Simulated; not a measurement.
# CH2BrNO: single points with varied inputs

How do the results and run time of CH2BrNO respond when the settings are drawn wide?

Method: the settings change from run to run; program: unnamed code, Gaussian basis.

## (1) The relaxed structure

The structure was relaxed beforehand with PBE0-D4 in a triple-zeta def2 set.

SMILES `N=C(O)Br`, 6 atoms, charge 0, spin multiplicity 1.

Atoms are counted from 1 here; the program's logs count them from 0.

Bond lengths: N1–C2 1.249 Å, N1–H5 1.019 Å, C2–O3 1.341 Å, C2–Br4 1.889 Å, O3–H6 0.966 Å. Angles: C2–N1–H5 113.2°, N1–C2–O3 131.1°, N1–C2–Br4 120.0°, O3–C2–Br4 108.9°, C2–O3–H6 108.9°.

## (2) B3LYP5/pcseg-2

Set apart from the defaults: charge +1, multiplicity 2.

File in.yaml:

```yaml
crystal:
  periodic: [false, false, false]
  atoms:
    - {symbol: N, position_ang: [0.068919, 0.790275, -0.888393]}
    - {symbol: C, position_ang: [-0.294265, -0.166165, -0.172085]}
    - {symbol: O, position_ang: [0.204138, -0.645969, 0.976571]}
    - {symbol: Br, position_ang: [-1.790606, -1.206140, -0.670972]}
    - {symbol: H, position_ang: [0.884805, 1.278208, -0.522583]}
    - {symbol: H, position_ang: [0.969209, -0.114113, 1.231261]}
basis:
  gaussian: {orbitals: pcseg-2}
total_charge: 1
magnetization: {spin_polarized: true, initial_magnetization: 1}
hamiltonian: {xc: {name: B3LYP5}}
```

Started as:

```
dft run in.yaml --threads 2 --pin off --events-out ev --progress --plain --max-ram 4352MiB
```

The program printed:

```text
Functional definition: B3LYP5
  name "B3LYP5"
  cite "Stephens, Devlin, Chabalowski & Frisch, J. Phys. Chem. 98, 11623 (1994) doi:10.1021/j100096a001"
  cite "Becke, Phys. Rev. A 38, 3098 (1988) doi:10.1103/PhysRevA.38.3098"
  cite "Lee, Yang & Parr, Phys. Rev. B 37, 785 (1988) doi:10.1103/PhysRevB.37.785"
  cite "Vosko, Wilk & Nusair, Can. J. Phys. 58, 1200 (1980) doi:10.1139/p80-159"
  parameter a0 = 0.2
  parameter ax = 0.72
  parameter ac = 0.81
  exchange = (1 - a0 - ax)*slater_x + ax*b88_x + a0*exact_x
  correlation = (1 - ac)*vwn5_c + ac*lyp_c
956 factors; their error is unknown
mean field evaluation 1: about -74613.3651 eV, gradient 7.9e1 eV
mean field evaluation 2: about -74454.7240 eV, gradient 1.6e2 eV
mean field evaluation 4: about -74629.8338 eV, gradient 4.4e1 eV
mean field evaluation 8: about -74639.5118 eV, gradient 1.5e0 eV
mean field evaluation 16: about -74639.7959 eV, gradient 3.7e-2 eV
mean field evaluation 32: about -74639.8477 eV, gradient 3.0e-1 eV
mean field evaluation 64: about -74639.3223 eV, gradient 4.7e0 eV
mean field -74639.84910414 eV, -2742.9638618703 hartree, gradient 4.4e-6 eV, S^2 0.765634; 5 other end points of the search recorded, 0 dependent functions left out
reference -74639.84930558 eV, -2742.9638692731 hartree; 29, 28 occupied and 132, 133 virtual orbitals, 956 factors
Total energy: -74639.84930558 eV, -2742.9638692731 hartree
```

Wall time 28 s (2 threads of Arm Neoverse V2, shared host); peak memory 0.6 GiB.

⟨S²⟩ 0.766.

## (3) RPBE/pcseg-2

Options: atoms shaken by 0.08 Å, density fitting with cc-pVTZ-jkfit, D3(BJ) with three-body dispersion.

File in.yaml:

```yaml
crystal:
  periodic: [false, false, false]
  atoms:
    - {symbol: N, position_ang: [0.103151, 0.712893, -0.879622]}
    - {symbol: C, position_ang: [-0.415589, -0.053563, -0.107504]}
    - {symbol: O, position_ang: [0.328523, -0.638511, 0.938229]}
    - {symbol: Br, position_ang: [-1.890464, -1.261899, -0.648240]}
    - {symbol: H, position_ang: [0.944817, 1.341346, -0.559772]}
    - {symbol: H, position_ang: [0.910523, -0.148779, 1.366973]}
basis:
  gaussian: {orbitals: pcseg-2, fitting: {mean_field: cc-pVTZ-jkfit}}
hamiltonian: {xc: {name: RPBE}, dispersion: d3bjatm}
output: {forces: true}
```

The command is unchanged.

The program printed (excerpt; [...] marks lines left out):

```text
Functional definition: RPBE
  name "RPBE"
  cite "Hammer, Hansen & Nørskov, Phys. Rev. B 59, 7413 (1999) doi:10.1103/PhysRevB.59.7413"
  cite "Perdew, Burke & Ernzerhof, Phys. Rev. Lett. 77, 3865 (1996) doi:10.1103/PhysRevLett.77.3865"
[...]
504 factors; integrals over basis functions are off by at most 7.5e-1 eV
[...]
mean field -74650.36314359 eV, -2743.3502456933 hartree, gradient 1.4e-5 eV, S^2 0.000000; 0 other end points of the search recorded, 0 dependent functions left out
[...]
reference -74650.36317962 eV, -2743.3502470175 hartree; 29, 29 occupied and 132, 132 virtual orbitals, 504 factors
Total energy: -74651.01300267 eV, -2743.3741275741 hartree
Atom 0 at     0.103151     0.712893    -0.879622 Å, force     1.634983     5.277006    -2.580745 eV/Å
Atom 1 at    -0.415589    -0.053563    -0.107504 Å, force     1.644463    -3.806274     2.342015 eV/Å
Atom 2 at     0.328523    -0.638511     0.938229 Å, force    -6.392765    -4.860950    -2.451590 eV/Å
Atom 3 at    -1.890464    -1.261899    -0.648240 Å, force     0.656750     0.809541     0.571875 eV/Å
Atom 4 at     0.944817     1.341346    -0.559772 Å, force    -1.797831    -1.822208    -0.565521 eV/Å
Atom 5 at     0.910523    -0.148779     1.366973 Å, force     4.254400     4.402884     2.683964 eV/Å
Dipole moment:     0.419242     0.283406     0.332060 e Å
```

Run time: 1.6 s. Hardware: 2 threads of Arm Neoverse V2, shared host.

Largest force 8.397 eV/Å, dipole 2.91 D.

## (4) B2GP-PLYP/def2-TZVP

Set apart from the defaults: high accuracy.

File in.yaml:

```yaml
crystal:
  periodic: [false, false, false]
  atoms:
    - {symbol: N, position_ang: [0.068919, 0.790275, -0.888393]}
    - {symbol: C, position_ang: [-0.294265, -0.166165, -0.172085]}
    - {symbol: O, position_ang: [0.204138, -0.645969, 0.976571]}
    - {symbol: Br, position_ang: [-1.790606, -1.206140, -0.670972]}
    - {symbol: H, position_ang: [0.884805, 1.278208, -0.522583]}
    - {symbol: H, position_ang: [0.969209, -0.114113, 1.231261]}
basis:
  gaussian: {orbitals: def2-TZVP}
hamiltonian: {xc: {name: B2GP-PLYP}}
accuracy: high
```

Launched as before.

The program printed (excerpt; [...] marks lines left out):

```text
Functional definition: B2GP-PLYP
  name "B2GP-PLYP"
  cite "Karton, Tarnopolsky, Lamère, Schatz & Martin, J. Phys. Chem. A 112, 12868 (2008) doi:10.1021/jp801805p"
  cite "Becke, Phys. Rev. A 38, 3098 (1988) doi:10.1103/PhysRevA.38.3098"
  cite "Lee, Yang & Parr, Phys. Rev. B 37, 785 (1988) doi:10.1103/PhysRevB.37.785"
[...]
2544 factors; integrals over basis functions are off by at most 4.8e-9 eV
[...]
mean field -74626.14159638 eV, -2742.4601202516 hartree, gradient 3.3e-8 eV, S^2 0.000000; 0 other end points of the search recorded, 0 dependent functions left out
12 core orbitals not correlated: weight in the atoms' cores, before any rotation towards them, 1.000 or more for the frozen orbitals, at most 0.000 for the correlated occupied ones
reference -74626.14161284 eV, -2742.4601208563 hartree; 17, 17 occupied and 124, 124 virtual orbitals, 2544 factors
second order -27.04307892 eV of doubles, -0.00000000 eV of singles
Total energy: -74635.87712125 eV, -2742.8178941914 hartree
```

Wall time 10 s (2 threads of Arm Neoverse V2, shared host); peak memory 0.63 GiB.

## (5) PBE0-DH/cc-pVTZ-DK

This run has the search for lower states set to off.

in.yaml: that of step 4 with these lines changed.

```diff
@@ -10,4 +10,5 @@
 basis:
-  gaussian: {orbitals: def2-TZVP}
-hamiltonian: {xc: {name: B2GP-PLYP}}
-accuracy: high
+  gaussian: {orbitals: cc-pVTZ-DK}
+hamiltonian: {xc: {name: PBE0-DH}}
+scf: {lower_state_search: off}
+output: {forces: true}
```

Same command.

The program printed (excerpt; [...] marks lines left out):

```text
Functional definition: PBE0-DH
  name "PBE0-DH"
  cite "Brémond & Adamo, J. Chem. Phys. 135, 024106 (2011) doi:10.1063/1.3604569"
  cite "Perdew, Burke & Ernzerhof, Phys. Rev. Lett. 77, 3865 (1996) doi:10.1103/PhysRevLett.77.3865"
[...]
991 factors; integrals over basis functions are off by at most 1.5e-3 eV
[...]
mean field -75511.00855599 eV, -2774.9783812329 hartree, gradient 6.3e-6 eV, S^2 0.000000; 0 other end points of the search recorded, 0 dependent functions left out
12 core orbitals not correlated: weight in the atoms' cores, before any rotation towards them, 1.000 or more for the frozen orbitals, at most 0.000 for the correlated occupied ones
reference -75511.00857122 eV, -2774.9783817926 hartree; 17, 17 occupied and 132, 132 virtual orbitals, 991 factors
second order -27.53352541 eV of doubles, -0.00000000 eV of singles
[...]
Total energy: -75514.45026190 eV, -2775.1048615921 hartree
Relativity: scalar
Atom 0 at     0.068919     0.790275    -0.888393 Å, force     0.033826    -0.096536     0.153828 eV/Å
Atom 1 at    -0.294265    -0.166165    -0.172085 Å, force     0.064185     0.040626     0.025086 eV/Å
Atom 2 at     0.204138    -0.645969     0.976571 Å, force     0.131622     0.211378    -0.098711 eV/Å
Atom 3 at    -1.790606    -1.206140    -0.670972 Å, force     0.180655     0.125086     0.061279 eV/Å
Atom 4 at     0.884805     1.278208    -0.522583 Å, force    -0.157955    -0.135003    -0.022112 eV/Å
Atom 5 at     0.969209    -0.114113     1.231261 Å, force    -0.252334    -0.145551    -0.119369 eV/Å
Dipole moment:     0.482767     0.146643     0.385443 e Å
Checks for a lower state left out: starts, cluster_reference, orbital_swaps, neighbouring_geometries, increment
```

It took 9 s on 2 threads of Arm Neoverse V2, shared host; peak memory 0.52 GiB.

Largest force 0.315 eV/Å, dipole 3.05 D.

## (6) B2GP-PLYP/x2c-TZVPPall

This run has density fitting with def2-universal-jkfit.

in.yaml: that of step 5 with these lines changed.

```diff
@@ -10,5 +10,4 @@
 basis:
-  gaussian: {orbitals: cc-pVTZ-DK}
-hamiltonian: {xc: {name: PBE0-DH}}
-scf: {lower_state_search: off}
+  gaussian: {orbitals: x2c-TZVPPall, fitting: {mean_field: def2-universal-jkfit}}
+hamiltonian: {xc: {name: B2GP-PLYP}}
 output: {forces: true}
```

Same command.

The program printed (excerpt; [...] marks lines left out):

```text
Functional definition: B2GP-PLYP
  name "B2GP-PLYP"
  cite "Karton, Tarnopolsky, Lamère, Schatz & Martin, J. Phys. Chem. A 112, 12868 (2008) doi:10.1021/jp801805p"
  cite "Becke, Phys. Rev. A 38, 3098 (1988) doi:10.1103/PhysRevA.38.3098"
  cite "Lee, Yang & Parr, Phys. Rev. B 37, 785 (1988) doi:10.1103/PhysRevB.37.785"
[...]
531 factors; integrals over basis functions are off by at most 9.1e-1 eV
[...]
mean field -75501.83971025 eV, -2774.6414323667 hartree, gradient 1.5e-6 eV, S^2 0.000000; 0 other end points of the search recorded, 0 dependent functions left out
12 core orbitals not correlated: weight in the atoms' cores, before any rotation towards them, 1.000 or more for the frozen orbitals, at most 0.000 for the correlated occupied ones
reference -75501.83980719 eV, -2774.6414359291 hartree; 17, 17 occupied and 140, 140 virtual orbitals, 531 factors
second order -27.38373102 eV of doubles, -0.00000000 eV of singles
[...]
Total energy: -75511.69795036 eV, -2775.0037160084 hartree
Relativity: scalar
Atom 0 at     0.068919     0.790275    -0.888393 Å, force     0.156725     0.242444    -0.106786 eV/Å
Atom 1 at    -0.294265    -0.166165    -0.172085 Å, force    -0.140592    -0.072201    -0.078168 eV/Å
Atom 2 at     0.204138    -0.645969     0.976571 Å, force     0.206132    -0.011112     0.252317 eV/Å
Atom 3 at    -1.790606    -1.206140    -0.670972 Å, force    -0.013158    -0.010360    -0.002455 eV/Å
Atom 4 at     0.884805     1.278208    -0.522583 Å, force    -0.098543    -0.077515    -0.021593 eV/Å
Atom 5 at     0.969209    -0.114113     1.231261 Å, force    -0.110563    -0.071256    -0.043315 eV/Å
Dipole moment:     0.471973     0.141338     0.379231 e Å
```

Wall time 7 s (2 threads of Arm Neoverse V2, shared host); peak memory 0.33 GiB.

Largest force 0.326 eV/Å, dipole 2.99 D.

## (7) wB97X-V/def2-SVPD

This run has charge +1, multiplicity 2, coordinates scaled by 0.96, high accuracy.

File in.yaml:

```yaml
crystal:
  periodic: [false, false, false]
  atoms:
    - {symbol: N, position_ang: [0.066162, 0.758664, -0.852857]}
    - {symbol: C, position_ang: [-0.282494, -0.159518, -0.165201]}
    - {symbol: O, position_ang: [0.195972, -0.620130, 0.937509]}
    - {symbol: Br, position_ang: [-1.718982, -1.157894, -0.644133]}
    - {symbol: H, position_ang: [0.849412, 1.227080, -0.501679]}
    - {symbol: H, position_ang: [0.930441, -0.109548, 1.182010]}
basis:
  gaussian: {orbitals: def2-SVPD}
total_charge: 1
magnetization: {spin_polarized: true, initial_magnetization: 1}
hamiltonian: {xc: {name: wB97X-V}}
accuracy: high
output: {forces: true}
```

The command is unchanged.

The program printed (excerpt; [...] marks lines left out):

```text
Functional definition: wB97X-V
  name "wB97X-V"
  cite "Mardirossian & Head-Gordon, Phys. Chem. Chem. Phys. 16, 9904 (2014) doi:10.1039/C3CP54374A"
  cite "Becke, J. Chem. Phys. 107, 8554 (1997) doi:10.1063/1.475007"
  cite "Vydrov & Van Voorhis, J. Chem. Phys. 133, 244103 (2010) doi:10.1063/1.3521275"
[...]
      + integral(e_c_pw_opposite_spin*poly(b97_u_opposite, cos0, cos1)) + vv10(b, c)
2342 factors; integrals over basis functions are off by at most 4.5e-9 eV
447 factors; integrals over basis functions are off by at most 1.3e-9 eV
[...]
mean field -74621.75415394 eV, -2742.2988847157 hartree, gradient 3.3e-8 eV, S^2 0.768902; 6 other end points of the search recorded, 0 dependent functions left out
[...]
reference -74621.75415372 eV, -2742.2988847074 hartree; 29, 28 occupied and 91, 92 virtual orbitals, 2342 factors
Total energy: -74621.75415372 eV, -2742.2988847074 hartree
Atom 0 at     0.066162     0.758664    -0.852857 Å, force    -0.612375     3.676525    -3.065894 eV/Å
Atom 1 at    -0.282494    -0.159518    -0.165201 Å, force    -1.832177    -4.429616     2.749773 eV/Å
Atom 2 at     0.195972    -0.620130     0.937509 Å, force    -1.185007    -1.104460     0.678881 eV/Å
Atom 3 at    -1.718982    -1.157894    -0.644133 Å, force    -1.229512    -0.710862    -1.216165 eV/Å
Atom 4 at     0.849412     1.227080    -0.501679 Å, force     2.478992     1.511690    -0.463656 eV/Å
Atom 5 at     0.930441    -0.109548     1.182010 Å, force     2.380079     1.056723     1.317062 eV/Å
Dipole moment:     0.667604     0.403387     0.256702 e Å
```

Run time: 2.7 min. Hardware: 2 threads of Arm Neoverse V2, shared host; peak memory 1.1 GiB.

Largest force 5.526 eV/Å, ⟨S²⟩ 0.769.

## (8) r2SCANh/x2c-TZVPPall

Set apart from the defaults: charge +1, multiplicity 2, finite nuclei, D3(BJ) dispersion.

File in.yaml:

```yaml
crystal:
  periodic: [false, false, false]
  atoms:
    - {symbol: N, position_ang: [0.068919, 0.790275, -0.888393]}
    - {symbol: C, position_ang: [-0.294265, -0.166165, -0.172085]}
    - {symbol: O, position_ang: [0.204138, -0.645969, 0.976571]}
    - {symbol: Br, position_ang: [-1.790606, -1.206140, -0.670972]}
    - {symbol: H, position_ang: [0.884805, 1.278208, -0.522583]}
    - {symbol: H, position_ang: [0.969209, -0.114113, 1.231261]}
basis:
  gaussian: {orbitals: x2c-TZVPPall, nuclear_model: gaussian}
total_charge: 1
magnetization: {spin_polarized: true, initial_magnetization: 1}
hamiltonian: {xc: {name: r2SCANh}, dispersion: d3bj}
```

The command is unchanged.

The program printed (excerpt; [...] marks lines left out):

```text
Warning: the engine holds no damping parameters fitted to this dispersion correction and functional, so the run takes those fitted to r2scanh beside the three-body term, which d3bj leaves out (hamiltonian.dispersion, under Limitations)
Functional definition: r2SCANh
  name "r2SCANh"
  cite "Bursch, Neugebauer, Ehlert & Grimme, J. Chem. Phys. 156, 134105 (2022) doi:10.1063/5.0086040"
  cite "Furness, Kaplan, Ning, Perdew & Sun, J. Phys. Chem. Lett. 11, 8208 (2020) doi:10.1021/acs.jpclett.0c02405"
  cite "Furness, Kaplan, Ning, Perdew & Sun, J. Phys. Chem. Lett. 11, 9248 (2020) doi:10.1021/acs.jpclett.0c03077"
  parent r2scan
[...]
996 factors; their error is unknown
[...]
mean field -75516.65712585 eV, -2775.1859623462 hartree, gradient 9.1e-6 eV, S^2 0.773714; 5 other end points of the search recorded, 0 dependent functions left out
reference -75516.65713440 eV, -2775.1859626606 hartree; 29, 28 occupied and 140, 141 virtual orbitals, 996 factors
Total energy: -75516.68875284 eV, -2775.1871246166 hartree
Relativity: scalar
```

Wall time 48 s (2 threads of Arm Neoverse V2, shared host); peak memory 0.75 GiB.

⟨S²⟩ 0.774.

## (9) revPBE0/aug-cc-pVDZ

Set apart from the defaults: atoms shaken by 0.15 Å, finite nuclei, D4 dispersion.

File in.yaml:

```yaml
crystal:
  periodic: [false, false, false]
  atoms:
    - {symbol: N, position_ang: [0.172973, 0.818150, -0.949844]}
    - {symbol: C, position_ang: [-0.426263, -0.370422, -0.018445]}
    - {symbol: O, position_ang: [0.114406, -0.774632, 0.926374]}
    - {symbol: Br, position_ang: [-1.722161, -1.257266, -0.723263]}
    - {symbol: H, position_ang: [0.964828, 1.153600, -0.483241]}
    - {symbol: H, position_ang: [0.993313, -0.090198, 1.214831]}
basis:
  gaussian: {orbitals: aug-cc-pVDZ, nuclear_model: gaussian}
hamiltonian: {xc: {name: revPBE0}, dispersion: d4}
output: {forces: true}
```

The command is unchanged.

The program printed (excerpt; [...] marks lines left out):

```text
Functional definition: revPBE0
  name "revPBE0"
  cite "Zhang & Yang, Phys. Rev. Lett. 80, 890 (1998) doi:10.1103/PhysRevLett.80.890"
  cite "Adamo & Barone, J. Chem. Phys. 110, 6158 (1999) doi:10.1063/1.478522"
  cite "Perdew, Burke & Ernzerhof, Phys. Rev. Lett. 77, 3865 (1996) doi:10.1103/PhysRevLett.77.3865"
[...]
1248 factors; integrals over basis functions are off by at most 7.5e-4 eV
[...]
mean field -74641.17540641 eV, -2743.0126025797 hartree, gradient 5.4e-5 eV, S^2 0.000000; 0 other end points of the search recorded, 0 dependent functions left out
[...]
reference -74641.17546141 eV, -2743.0126046008 hartree; 29, 29 occupied and 94, 94 virtual orbitals, 1248 factors
Total energy: -74641.46366986 eV, -2743.0231960661 hartree
Atom 0 at     0.172973     0.818150    -0.949844 Å, force    -5.461879    -5.843669     2.282361 eV/Å
Atom 1 at    -0.426263    -0.370422    -0.018445 Å, force     1.999009    11.798347   -12.669959 eV/Å
Atom 2 at     0.114406    -0.774632     0.926374 Å, force     8.652261    -1.551622    11.557860 eV/Å
Atom 3 at    -1.722161    -1.257266    -0.723263 Å, force    -3.562933    -2.170306    -1.602701 eV/Å
Atom 4 at     0.964828     1.153600    -0.483241 Å, force     2.066217     0.614335     1.709443 eV/Å
Atom 5 at     0.993313    -0.090198     1.214831 Å, force    -3.692675    -2.847085    -1.277004 eV/Å
Dipole moment:     0.281138    -0.294409     0.684651 e Å
```

Run time: 3 s. Hardware: 2 threads of Arm Neoverse V2, shared host; peak memory 0.28 GiB.

Largest force 17.428 eV/Å, dipole 3.83 D.

## (10) The runs in one table

```
                 level  charge  multiplicity  geometry  functions  energy (eV)     time
        B3LYP5/pcseg-2       1             2   relaxed        161   -74639.849     28 s
          RPBE/pcseg-2       0             1    shaken        161   -74651.013    1.6 s
   B2GP-PLYP/def2-TZVP       0             1   relaxed        153   -74635.877     10 s
    PBE0-DH/cc-pVTZ-DK       0             1   relaxed        161   -75514.450      9 s
B2GP-PLYP/x2c-TZVPPall       0             1   relaxed        169   -75511.698      7 s
     wB97X-V/def2-SVPD       1             2    scaled        120   -74621.754  2.7 min
  r2SCANh/x2c-TZVPPall       1             2   relaxed        169   -75516.689     48 s
   revPBE0/aug-cc-pVDZ       0             1    shaken        123   -74641.464      3 s
```

## (11) Outcome

```
                                         quantity                       value
                                             runs                           8
                                         quickest         RPBE/pcseg-2, 1.6 s
                                          slowest  wB97X-V/def2-SVPD, 2.7 min
spread of total energies, same state and geometry                    878.6 eV
                  dipole, same state and geometry              2.99 to 3.05 D
```

**Reading.** Run time spans a factor of 103, from RPBE/pcseg-2 to wB97X-V/def2-SVPD. The jobs differ in tasks and options as well as level. The totals spread over 879 eV; they can't be compared across methods or bases. Some of these runs are scalar-relativistic and others not, which shifts the totals of all-electron atoms past neon by eV; core potentials, where a basis has them, take the core out of the total altogether. At the PBE0-D4/def2-TZVP geometry and in the same state, runs without warnings or point charges leave forces up to 0.33 eV/Å (B2GP-PLYP/x2c-TZVPPall), against 17.4 eV/Å where the atoms were moved.
